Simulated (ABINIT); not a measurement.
# HfMoC2: single point with PBE

HfMoC2:

```xyz
4
Lattice="3.1914 0.0000 0.0000 0.0000 3.1914 0.0000 0.0000 0.0000 4.4852" Properties=species:S:1:pos:R:3 pbc="T T T"
Hf    0.0000    0.0000    0.0000
Mo    1.5957    1.5957    2.2426
C     1.5957    1.5957    0.0000
C     0.0000    0.0000    2.2426
```

The cell comes from a database or a generator and needn't be the stable form of this composition.

| Quantity | Value |
| --- | --- |
| Program | ABINIT 10.8.3 (patched build) |
| Task | single point |
| Functional | PBE |
| Potentials or basis | JTH PAW PBE v2.0 |
| Cutoff | 517 eV |
| k mesh | 8 × 8 × 6 |
| Occupations | fermi-dirac, width 0.05 eV |
| Spin | no spin polarisation |

| Quantity | Value |
| --- | --- |
| Pressure | -1.2 GPa |
| Band gap on the k mesh | none (metal or under the smearing width) |
| Valence electrons inside the program's atomic spheres | Hf 9.75; Mo 11.18; C 2.44, 2.41 |

Stress tensor (GPa, compression positive):
```
 0.27  0.00  0.00
 0.00  0.27  0.00
 0.00  0.00 -4.02
```

Levels at points of the mesh, in eV from the Fermi level:
| k point | band 15 | band 16 | band 17 | band 18 | band 19 | band 20 |
| --- | --- | --- | --- | --- | --- | --- |
| (0.00, 0.00, 0.00) | -1.22 | -1.22 | -0.39 | -0.37 | 0.07 | 0.09 |
| (0.50, 0.00, 0.00) | -3.78 | -3.69 | -0.41 | 0.96 | 2.20 | 3.14 |
| (0.50, 0.50, 0.00) | -1.27 | -1.06 | -1.06 | -0.96 | 1.09 | 1.40 |
| (0.00, 0.00, 0.50) | -2.20 | -1.73 | -1.73 | -1.39 | -0.28 | 2.09 |
| (0.50, 0.00, 0.50) | -4.35 | -4.25 | 1.02 | 1.07 | 1.76 | 4.56 |
| (0.50, 0.50, 0.50) | -4.20 | -4.19 | 1.09 | 1.09 | 1.41 | 3.13 |

It took 64 s on 1 thread of Arm Neoverse V2, with other jobs on the host, peak memory 0.16 GiB.

Spin-orbit coupling is left out, which matters for the levels of Hf.
